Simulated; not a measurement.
# BH₅O₂Si: inputs that go wrong

3 inputs were typed for BH₅O₂Si. Each is run as it stands; the log then has to tell whether the result can be used.

Program: an electronic-structure code, Gaussian basis. Level of theory: the settings change from run to run. These are calculated values, not measurements.

## 1. The molecule

An earlier PBE0-D4 in a triple-zeta def2 set relaxation fixed the geometry.

SMILES `OB(O)[SiH3]`, 9 atoms, charge 0, spin multiplicity 1.

Atoms are counted from 1 here; the program's logs count them from 0.

Bond lengths: O1–B2 1.363 Å, O1–H5 0.963 Å, B2–O3 1.364 Å, B2–Si4 2.033 Å, O3–H6 0.963 Å, Si4–H7 1.487 Å, Si4–H8 1.490 Å, Si4–H9 1.490 Å. Angles: B2–O1–H5 115.8°, O1–B2–O3 124.1°, O1–B2–Si4 118.6°, O3–B2–Si4 117.3°, B2–O3–H6 116.1°, B2–Si4–H7 111.8°, B2–Si4–H8 110.5°, B2–Si4–H9 110.3°, H7–Si4–H8 108.3°, H7–Si4–H9 108.2°, H8–Si4–H9 107.5°.

## 2. Try 1

The input, in.yaml:

```yaml
crystal:
  periodic: [true, true, true]
  atoms:
    - {symbol: O, position_ang: [-0.121955, 1.006054, -1.319911]}
    - {symbol: B, position_ang: [0.348057, 0.405095, -0.265490]}
    - {symbol: O, position_ang: [1.384678, 0.847216, 0.498490]}
    - {symbol: Si, position_ang: [-0.792768, -1.106691, 0.457469]}
    - {symbol: H, position_ang: [0.492592, 1.698304, -1.728453]}
    - {symbol: H, position_ang: [1.932239, 1.578897, 0.146314]}
    - {symbol: H, position_ang: [-1.913541, -1.444187, -0.333895]}
    - {symbol: H, position_ang: [0.092601, -2.256964, 0.737799]}
    - {symbol: H, position_ang: [-1.340160, -0.690914, 1.808637]}
basis:
  gaussian: {orbitals: def2-SVP, point_charges: [{charge: 2.00, position_ang: [5.298, 0.960, -0.245]}]}
hamiltonian: {xc: {name: PBE0-DH}}
output: {forces: true}
```

Run with:

```bash
> dft run in.yaml --threads 2 --pin off --events-out ev --progress --plain --max-ram 4352MiB
```

Standard output:

```text
Error: YAML parse error: error: line 2 column 3: crystal: missing field `lattice` (a structure is typed as `lattice` and `atoms`, a molecule's as `atoms` in Å alone, or read from a run's directory, `checkpoint`)
 --> <input>:2:3
  |
1 | crystal:
2 |   periodic: [true, true, true]
  |   ^ crystal: missing field `lattice` (a structure is typed as `lattice` and `atoms`, a molecule's as `atoms` in Å alone, or read from a run's directory, `checkpoint`)
3 |   atoms:
4 |     - {symbol: O, position_ang: [-0.121955, 1.006054, -1.319911]}
  |
```

It took 0.05 s on 2 threads of Arm Neoverse V2, shared host.

Diagnosis: The program refused the input. The molecule is marked periodic without a cell. Its coordinates are also moved off the relaxed structure. 

## 3. Try 2

The input, in.yaml:

```yaml
crystal:
  periodic: [false, false, false]
  atoms:
    - {symbol: O, position_ang: [-0.060762, 0.987852, -1.413701]}
    - {symbol: B, position_ang: [0.320505, 0.432339, -0.228754]}
    - {symbol: O, position_ang: [1.402884, 0.840873, 0.493156]}
    - {symbol: Si, position_ang: [-0.782513, -1.098213, 0.529006]}
    - {symbol: H, position_ang: [0.487672, 1.711730, -1.733306]}
    - {symbol: H, position_ang: [1.909793, 1.568925, 0.119633]}
    - {symbol: H, position_ang: [-1.893573, -1.482994, -0.381910]}
    - {symbol: H, position_ang: [0.073748, -2.295681, 0.756083]}
    - {symbol: H, position_ang: [-1.369155, -0.711231, 1.842693]}
basis:
  gaussian: {orbitals: def2-SVP}
magnetization: {spin_polarized: true, initial_magnetization: 0}
hamiltonian: {xc: {name: r2SCAN}, dispersion: d4}
kpoints: {mp_grid: {grid: [2, 2, 2]}}
output: {forces: true}
```

Launched as before.

Standard output:

```text
Error: invalid value for `basis.gaussian`: such a run doesn't read kpoints; remove what it names
```

It took 0.05 s on 2 threads of Arm Neoverse V2, shared host.

**Diagnosis.** Refused before any calculation. The input holds a key that doesn't belong there. 

## 4. Try 3

The input, in.yaml:

```yaml
crystal:
  periodic: [false, false, false]
  atoms:
    - {symbol: O, position_ang: [-0.060762, 0.987852, -1.413701]}
    - {symbol: B, position_ang: [0.320505, 0.432339, -0.228754]}
    - {symbol: O, position_ang: [1.402884, 0.840873, 0.493156]}
    - {symbol: Si, position_ang: [-0.782513, -1.098213, 0.529006]}
    - {symbol: H, position_ang: [0.487672, 1.711730, -1.733306]}
    - {symbol: H, position_ang: [1.909793, 1.568925, 0.119633]}
    - {symbol: H, position_ang: [-1.893573, -1.482994, -0.381910]}
    - {symbol: H, position_ang: [0.073748, -2.295681, 0.756083]}
    - {symbol: H, position_ang: [-1.369155, -0.711231, 1.842693]}
basis:
  gaussian: {orbitals: def2-SVPD, nuclear_model: gaussian}
hamiltonian: {xc: {name: PBE0}, dispersion: rvv10}
```

Same command.

Standard output:

```text
Error: inconsistent input (hamiltonian.dispersion, hamiltonian.xc): `dispersion: rvv10` has no transferable b for PBE exchange — Sabatini et al. (2013) fitted b=6.3 to rPW86, and the PBE refits of Peng & Perdew (2017) are task-dependent (b=6.6 S22 / b=10.0 layered). Use `xc: {exchange: rpw86, correlation: pbe}` for the original rVV10 or `xc: r2scan` for the r²SCAN+rVV10 pairing
```

Run time: 0.05 s. Hardware: 2 threads of Arm Neoverse V2, shared host.

What is wrong: The program refused the input. The dispersion term doesn't go with the functional. Cure: leave the dispersion key out, or pick one that has parameters for this functional.

## 5. How the tries ended

| try | level | ended | cause | time |
| --- | --- | --- | --- | --- |
| 1 | PBE0-DH/def2-SVP | refused | the molecule is marked periodic without a cell | 0.05 s |
| 2 | r2SCAN/def2-SVP | refused | the input holds a key that doesn't belong there | 0.05 s |
| 3 | PBE0/def2-SVPD | refused | the dispersion term doesn't go with the functional | 0.05 s |

**Reading.** 3 refused. A refusal costs next to no computing time.
